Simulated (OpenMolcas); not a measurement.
**Pa⁴⁺ among point charges: CASSCF levels and susceptibility**

Aim: the splitting of the states of Pa⁴⁺ in the field of 7 point charges, its lowest levels with spin-orbit coupling and its magnetic susceptibility.

Program: OpenMolcas 26.06. Level of theory: state-averaged CASSCF, spin-orbit coupling by RASSI with atomic mean-field integrals. These are calculated values, not measurements, unless marked.

## (1) Starting point

| Item | Value |
| --- | --- |
| Species | Pa⁴⁺ (protactinium, Z = 91, 87 electrons) |
| Basis | ANO-RCC-VDZP [8s7p5d3f1g], 84 functions |
| Scalar Hamiltonian | DKH2, point nucleus |
| Inactive shells | 1s 2s 2p 3s 3p 3d 4s 4p 4d 4f 5s 5p 5d 6s 6p |
| Active space | 1 electron in 7 orbitals (5f) |
| Some configurations of this space | 5f |
| Orbitals | optimised for the highest spin of each parity, averaged over all roots |

Outer shells as boxes (Hund's rule):

5f
```
5f [↑ ][  ][  ][  ][  ][  ][  ]
```

The ion sits among 7 point charges of -0.25 e arranged as a pentagonal bipyramid (D5h), 2.67 Å from the ion, with the axial distance 2.777 Å.

Each step is its own input file, run in one work folder so that later steps find the files of earlier ones. Labels, J, g values, rates, χT and fits are worked out afterwards by a script from the matrices that RASSI stores.

## (2) GATEWAY and SEWARD: basis and integrals

Input file a.inp:

```
&GATEWAY
Coord
1

Pa 0.0 0.0 0.0
Basis=ANO-RCC-VDZP
Group=NoSym
NoMove
AngMom=0.0 0.0 0.0
AMFI
XField
7 Angstrom 0
2.670000 0.000000 0.000000 -0.250000
0.825075 2.539321 0.000000 -0.250000
-2.160075 1.569387 0.000000 -0.250000
-2.160075 -1.569387 0.000000 -0.250000
0.825075 -2.539321 0.000000 -0.250000
0.000000 0.000000 2.776800 -0.250000
0.000000 0.000000 -2.776800 -0.250000
&SEWARD
```

Launch:

```console
> OMP_NUM_THREADS=1 MOLCAS_MEM=2252 MOLCAS_PROJECT=a pymolcas a.inp > a.log
```

Standard output:

```text
Basis set label: PA.ANO-RCC...8S7P5D3F1G.

      Electronic valence basis set:
      ------------------
      Associated Effective Charge  91.000000 au
      Associated Actual Charge     91.000000 au
      Nuclear Model: Point charge

      Shell  nPrim  nBasis  Cartesian Spherical Contaminant
         s      27       8        X
         p      24       7        X
         d      18       5                 X
         f      14       3                 X
         g       6       1                 X
                  Relativistic Douglas-Kroll-Hess integrals:
                    - DKH order of Hamiltonian: 2
                    - DKH order of Properties : 0
                  Atomic mean-field integrals
```

## (3) CASSCF: doublets, 7 roots

Input file a.inp:

```
&RASSCF
FileOrb=start.orb
Symmetry=1
Spin=2
nActEl=1 0 0
Inactive=43
Ras2=7
CIRoot=7 7 1
SDav=7
CIMx=300
Iter=120 100
PrWF=0.3
OrbListing=Nothing
MaxOrb=0
>>> COPY $Project.JobIph JOB001
```

Launch:

```console
> OMP_NUM_THREADS=1 MOLCAS_MEM=2252 MOLCAS_PROJECT=a pymolcas a.inp > a.log
```

start.orb holds the contracted functions of the basis, ordered by shell, or the orbitals of the step before.

Standard output, cut to the lines that bear on the results:

```text
[...]
      Number of active orbitals                  7
[...]
      Spin quantum number                      0.5
[...]
      Active orbitals                            7
[...]
      Number of CSFs                             7
      Number of root(s) required                 7
[...]
      Convergence after  8 iterations
[...]
      Natural orbitals and occupation numbers for root  1
      sym 1:   0.000000   1.000000  -0.000000  -0.000000   0.000000  -0.000000   0.000000
      Natural orbitals and occupation numbers for root  2
      sym 1:  -0.000000   1.000000   0.000000   0.000000  -0.000000  -0.000000   0.000000
      Natural orbitals and occupation numbers for root  3
      sym 1:  -0.000000   0.000000   0.000000  -0.000000   1.000000  -0.000000  -0.000000
::    RASSCF root number  1 Total energy: -27176.79862414
::    RASSCF root number  2 Total energy: -27176.79862414
::    RASSCF root number  3 Total energy: -27176.79844569
::    RASSCF root number  4 Total energy: -27176.79844569
::    RASSCF root number  5 Total energy: -27176.79821537
::    RASSCF root number  6 Total energy: -27176.79718634
::    RASSCF root number  7 Total energy: -27176.79718634
```

## (4) State interaction with spin-orbit coupling

Input file a.inp:

```
&RASSI
NrOfJobIphs=1 7
1 2 3 4 5 6 7
IphNames
JOB001
EJob
SpinOrbit
DIPRint=1.0
SOCoupling=1000.0
Subsets=2
Property=9
'ANGMOM' 1 'ANGMOM' 2 'ANGMOM' 3 'MLTPL  1' 1 'MLTPL  1' 2 'MLTPL  1' 3
'AMFI' 1 'AMFI' 2 'AMFI' 3
SOProperty=3
'ANGMOM' 1 'ANGMOM' 2 'ANGMOM' 3
```

Standard output, cut to the lines that bear on the results:

```text
SPIN-FREE ENERGIES:
  (Shifted by EMIN (a.u.) =     -27176.7986241427)
 SF State       Relative EMIN(au)   Rel lowest level(eV)    D:o, cm**(-1)      L_eff
     1             0.0000000000        0.0000000000              0.0000         3.0
     2             0.0000000000        0.0000000000              0.0000         3.0
     3             0.0001784516        0.0048559150             39.1656         3.0
     4             0.0001784527        0.0048559460             39.1658         3.0
     5             0.0004087757        0.0111233540             89.7159         3.0
     6             0.0014378010        0.0391245575            315.5608         3.0
     7             0.0014378010        0.0391245575            315.5608         3.0
     Dipole printing threshold changed to   1.00000000E+00
[...]
Eigenvalues of complex Hamiltonian:
   -----------------------------------
  (Shifted by EMIN (a.u.) =     -27176.7986241427)
 SO State       Relative EMIN(au)   Rel lowest level(eV)    D:o, cm**(-1)     J-value
     1            -0.0165969085        0.0000000000              0.0000         2.1
     2            -0.0165969085        0.0000000000              0.0000         2.1
     3            -0.0163907525        0.0056097915             45.2460         2.5
     4            -0.0163907525        0.0056097915             45.2460         2.5
     5            -0.0154658100        0.0307787566            248.2474         1.2
     6            -0.0154658100        0.0307787566            248.2474         1.2
     7             0.0126203693        0.7950426317           6412.4513         3.2
     8             0.0126203693        0.7950426317           6412.4513         3.2
     9             0.0127024151        0.7972752105           6430.4582         2.6
    10             0.0127024151        0.7972752105           6430.4582         2.6
    11             0.0128114373        0.8002418561           6454.3859         3.5
[...]
```

These steps took 3.6 s in all on 1 thread, shared host.

Spin-free states:

```csv
state,degeneracy,E (cm-1),free-ion L (%)
doublet,2,0,F (100)
doublet,2,39,F (100)
doublet,1,90,F (100)
doublet,2,316,F (100)
```

With spin-orbit coupling:

| E (cm-1) | Degeneracy | 2S+1 | J | abs mJ (%) | g |
| --- | --- | --- | --- | --- | --- |
| 0.0 | 2 | 2 | 2.50 | 3/2 (100) | 0.00 0.00 2.57 |
| 45.2 | 2 | 2 | 2.50 | 1/2 (100) | 0.85 2.57 2.57 |
| 248.2 | 2 | 2 | 2.50 | 5/2 (100) | 0.00 0.00 4.31 |
| 6412 | 2 | 2 | 3.50 | 3/2 (100) | 0.00 0.00 3.43 |
| 6430 | 2 | 2 | 3.50 | 5/2 (100) | 0.00 0.00 5.69 |
| 6454 | 2 | 2 | 3.50 | 1/2 (100) | 1.15 4.58 4.58 |
| 6707 | 2 | 2 | 3.50 | 7/2 (100) | 0.00 0.00 8.00 |

Principal g values are given for doublets only; a zero marks a field direction without first-order Zeeman splitting.

Powder χT (cm³ K/mol): 0.23 at 2 K, 0.27 at 5 K, 0.33 at 10 K, 0.45 at 20 K, 0.63 at 50 K, 0.72 at 100 K, 0.76 at 150 K, 0.77 at 200 K, 0.78 at 250 K, 0.79 at 300 K.

Stevens parameters of the J = 5/2 multiplet, 248 cm⁻¹ wide (cm⁻¹): B20 = 1.262e+01, B40 = 4.033e-01.

Orbitals of the lowest block (energies include the constant potential of the surroundings):

```csv
shell,space,energy (hartree),mean occupation,⟨r²⟩ (bohr²)
1s,inactive,-4150.5794,2.000,0.000241
2s,inactive,-781.1875,2.000,0.00396
2p,inactive,-657.8867,6.000,0.00350
3s,inactive,-200.4246,2.000,0.0258
3p,inactive,-165.4171,6.000,0.0273
3d,inactive,-131.8772,10.000,0.0230
4s,inactive,-53.1487,2.000,0.120
4p,inactive,-41.4520,6.000,0.138
4d,inactive,-28.6158,10.000,0.152
4f,inactive,-15.1595,14.000,0.153
5s,inactive,-13.0397,2.000,0.527
5p,inactive,-9.3184,6.000,0.658
5d,inactive,-4.9590,10.000,0.928
5f,RAS2,,1.000,2.24
6s,inactive,-3.0082,2.000,2.54
6p,inactive,-1.9578,6.000,3.49
```

## (5) Outcome

| quantity | value |
| --- | --- |
| method | CASSCF |
| spin-free ground state | doublet, 2-fold in its orbital part |
| first state of the same spin within the active space | doublet at 39.2 cm⁻¹ |
| lowest level | 2-fold, g = 0.00, 0.00, 2.57 |
| next level | 45.2 cm⁻¹ |
| χT at 300 K | 0.79 cm³ K/mol |
| effective moment at 300 K | 2.52 μB |

**Reading.** The spin-free ground state (doublet) comes to 100 % from free-ion F terms and keeps the highest spin of the shell. Point charges carry no covalency, so the field is a model and not that of real ligands.
